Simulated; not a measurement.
# BGeH₃ (singlet): one geometry, many settings, part 2 of 2

Gaussian basis; the settings change from run to run. The steps go on from the part before.

### Step 9. CCSD(T) on UHF/6-31G

Input file in.yaml:

```yaml
crystal:
  periodic: [false, false, false]
  atoms:
    - {symbol: Ge, position_ang: [0.000000, 0.015295, 0.254755]}
    - {symbol: B, position_ang: [0.000000, -0.169422, -1.683611]}
    - {symbol: H, position_ang: [0.000000, 1.310352, 1.093730]}
    - {symbol: H, position_ang: [0.000000, -1.198297, 1.192594]}
    - {symbol: H, position_ang: [0.000000, 0.602851, -2.587791]}
basis:
  gaussian: {orbitals: 6-31G}
magnetization: {spin_polarized: true, initial_magnetization: 0}
correlation: {method: ccsd_t, electrons: valence}
scf: {omitted_lower_state_checks: [cluster_reference]}
output: {forces: true}
```

On the command line:

```sh
$ dft run in.yaml --threads 1 --pin off --events-out ev --progress --plain --max-ram 2393MiB
```

What it wrote:

```text
Functional definition: HF
  name "HF"
  cite "Fock, Z. Phys. 61, 126 (1930) doi:10.1007/BF01340294"
  parent pbe
  exchange = exact_x
  correlation = 0
these checks for a lower state are left out or cut short: cluster_reference
472 factors; integrals over basis functions are off by at most 4.4e-4 eV
mean field evaluation 1: about -57177.9892 eV, gradient 9.2e0 eV
mean field evaluation 2: about -57177.9913 eV, gradient 9.1e0 eV
mean field evaluation 4: about -57178.9996 eV, gradient 1.3e0 eV
mean field evaluation 8: about -57179.0276 eV, gradient 1.1e-3 eV
mean field evaluation 16: about -57178.9947 eV, gradient 2.1e0 eV
mean field evaluation 32: about -57179.7193 eV, gradient 1.2e0 eV
mean field evaluation 64: about -57179.2114 eV, gradient 4.4e-1 eV
mean field evaluation 96: about -57179.3261 eV, gradient 6.7e-1 eV
mean field -57179.85214042 eV, -2101.3208082647 hartree, gradient 1.4e-6 eV, S^2 1.019271; 12 other end points of the search recorded, 0 dependent functions left out
10 core orbitals not correlated: weight in the atoms' cores, before any rotation towards them, 1.000 or more for the frozen orbitals, at most 0.000 for the correlated occupied ones
reference -57179.85214042 eV, -2101.3208082647 hartree; 10, 10 occupied and 24, 24 virtual orbitals, 472 factors
second order -6.52304072 eV of doubles, -0.00000000 eV of singles
cycle   1  -6.56901705 eV  change   -4.6e-2 eV  update   7.0e-2
cycle   2  -6.90270602 eV  change   -3.3e-1 eV  update   3.3e-2
cycle   3  -6.93231644 eV  change   -3.0e-2 eV  update   1.8e-2
cycle   4  -6.93983263 eV  change   -7.5e-3 eV  update   1.1e-2
cycle   5  -6.94976121 eV  change   -9.9e-3 eV  update   6.8e-3
cycle   6  -6.95015485 eV  change   -3.9e-4 eV  update   5.3e-3
cycle   7  -6.95405624 eV  change   -3.9e-3 eV  update   4.4e-3
cycle   8  -6.96055448 eV  change   -6.5e-3 eV  update   3.2e-3
cycle   9  -6.96216859 eV  change   -1.6e-3 eV  update   2.0e-3
cycle  10  -6.96371813 eV  change   -1.5e-3 eV  update   8.4e-4
cycle  11  -6.96369306 eV  change    2.5e-5 eV  update   3.8e-4
cycle  12  -6.96367434 eV  change    1.9e-5 eV  update   1.4e-4
cycle  13  -6.96364863 eV  change    2.6e-5 eV  update   5.0e-5
cycle  14  -6.96361454 eV  change    3.4e-5 eV  update   1.9e-5
cycle  15  -6.96360836 eV  change    6.2e-6 eV  update   7.6e-6
cycle  16  -6.96361227 eV  change   -3.9e-6 eV  update   3.1e-6
cycle  17  -6.96361348 eV  change   -1.2e-6 eV  update   1.4e-6
cycle  18  -6.96361398 eV  change   -5.0e-7 eV  update   7.1e-7
cycle  19  -6.96361348 eV  change    5.0e-7 eV  update   4.8e-7
cycle  20  -6.96361327 eV  change    2.1e-7 eV  update   3.6e-7
cycle  21  -6.96361310 eV  change    1.7e-7 eV  update   3.3e-7
cycle   1  -6.96361245 eV  update   1.9e-7
cycle   2  -6.96361253 eV  change   -8.2e-8 eV  update   1.7e-7
perturbative correction -0.13157146 eV, -0.0048351620 hartree
WARN: in the space of 8 natural orbitals, full CI finds another state of this spin 0.172 eV below this run's state, or below the method's energy where it doesn't find this run's state
WARN: the results are in doubt because among natural orbitals full CI differs from the method by +0.311 eV
the calculation of the forces begins
Total energy: -57186.94732441 eV, -2101.5815514671 hartree
Atom 0 at     0.000000     0.015295     0.254755 Å, force     0.000000     0.087850     0.459187 eV/Å
Atom 1 at     0.000000    -0.169422    -1.683611 Å, force    -0.000000    -0.284682    -0.547723 eV/Å
Atom 2 at     0.000000     1.310352     1.093730 Å, force    -0.000000     0.254704     0.123476 eV/Å
Atom 3 at     0.000000    -1.198297     1.192594 Å, force     0.000000    -0.255148     0.152734 eV/Å
Atom 4 at     0.000000     0.602851    -2.587791 Å, force     0.000000     0.197276    -0.187674 eV/Å
Dipole moment:     0.000000     0.074935     0.162019 e Å
In doubt: among natural orbitals full CI differs from the method by +0.311 eV
Checks for a lower state left out: cluster_reference
```

It took 8 s on 1 thread of Arm Neoverse V2, shared host.

From the report: ⟨S²⟩ of the determinant 1.019 (pure singlet: 0.00); correlation -7.0952 eV; T1 0.017; largest double amplitude 0.15. The determinant is far from a pure spin state, so its energy mixes those of several spin states (harmless only where they are near-degenerate, as at dissociation). The program marks this result as in doubt; its last lines say why.

### Step 10. CISD/cc-pVDZ

Changes to in.yaml since step 9:

```diff
@@ -9,6 +9,5 @@
 basis:
-  gaussian: {orbitals: 6-31G}
-magnetization: {spin_polarized: true, initial_magnetization: 0}
-correlation: {method: ccsd_t, electrons: valence}
-scf: {omitted_lower_state_checks: [cluster_reference]}
+  gaussian: {orbitals: cc-pVDZ}
+correlation: {active_space: {ras: {orbitals: [10, 0, 36], electrons: 20, max_holes: 2, max_particles: 2}, fixed_orbitals: true}}
+accuracy: high
 output: {forces: true}
```

Same command.

What it wrote:

```text
Functional definition: HF
  name "HF"
  cite "Fock, Z. Phys. 61, 126 (1930) doi:10.1007/BF01340294"
  parent pbe
  exchange = exact_x
  correlation = 0
1207 factors; integrals over basis functions are off by at most 4.4e-9 eV
mean field evaluation 1: about -57186.8834 eV, gradient 1.2e1 eV
mean field evaluation 2: about -57186.9096 eV, gradient 1.2e1 eV
mean field evaluation 4: about -57187.9127 eV, gradient 1.8e0 eV
mean field evaluation 8: about -57187.9399 eV, gradient 1.9e-1 eV
mean field evaluation 16: about -57162.2703 eV, gradient 3.1e1 eV
mean field evaluation 32: about -57179.7128 eV, gradient 1.3e1 eV
mean field -57187.94050716 eV, -2101.6180502599 hartree, gradient 6.7e-8 eV, S^2 0.000000; 3 other end points of the search recorded, 0 dependent functions left out
reference -57187.94050716 eV, -2101.6180502599 hartree; 20, 20 occupied and 36, 36 virtual orbitals, 1207 factors
state -57193.64313304 eV, -2101.8276178956 hartree
the calculation of the forces begins
Total energy: -57193.64313304 eV, -2101.8276178956 hartree
Atom 0 at     0.000000     0.015295     0.254755 Å, force     0.000000    -1.373068    -0.530286 eV/Å
Atom 1 at     0.000000    -0.169422    -1.683611 Å, force     0.000000     2.287852     2.318771 eV/Å
Atom 2 at     0.000000     1.310352     1.093730 Å, force    -0.000000    -0.057963    -0.648164 eV/Å
Atom 3 at     0.000000    -1.198297     1.192594 Å, force    -0.000000     0.074620    -0.095521 eV/Å
Atom 4 at     0.000000     0.602851    -2.587791 Å, force    -0.000000    -0.931440    -1.044800 eV/Å
Dipole moment:     0.000000    -0.047370    -0.093619 e Å
```

It took 8 s on 1 thread of Arm Neoverse V2, shared host; peak memory 0.25 GiB.

From the report: 95,953 determinants.

### Step 11. All runs side by side

 † marks a result that the program doubts.

```
                                         level         correlated  functions  energy (eV)    time
                                    HF/cc-pVDZ                            56  -57187.9405   1.2 s
BCCD/cc-pVDZ (on PBE orbitals, relativity set)  outside noble gas         56  -57659.2513   3.1 s
                           MP2 on RHF/def2-SVP  outside noble gas         61  -57185.7567     2 s
                           MP2 on UHF/def2-SVP            valence         61  -57189.5301   3.5 s
                           NEVPT2(4,6)/cc-pVDZ  outside noble gas         56  -57192.8293   3.9 s
    CCSD on RHF/STO-3G (beside a point charge)  outside noble gas         26  -56540.1071  0.27 s
                      CCSD on UHF/def2-mTZVP †  outside noble gas         64  -57193.9310    11 s
                        CCSD(T) on UHF/6-31G †            valence         44  -57186.9473     8 s
                                  CISD/cc-pVDZ            valence         56  -57193.6431     8 s
```

### Step 12. Summary of results

This closing draws on all 2 parts.

| quantity | value |
| --- | --- |
| runs | 9 |
| quickest | CCSD on RHF/STO-3G (beside a point charge), 0.27 s |
| slowest | CCSD on UHF/def2-mTZVP †, 11 s |

Total energies in different bases, with other cores or another treatment of relativity can't be set against each other. CCSD on UHF/def2-mTZVP † took 41 times as long as CCSD on RHF/STO-3G (beside a point charge); the jobs differ in more than the method.
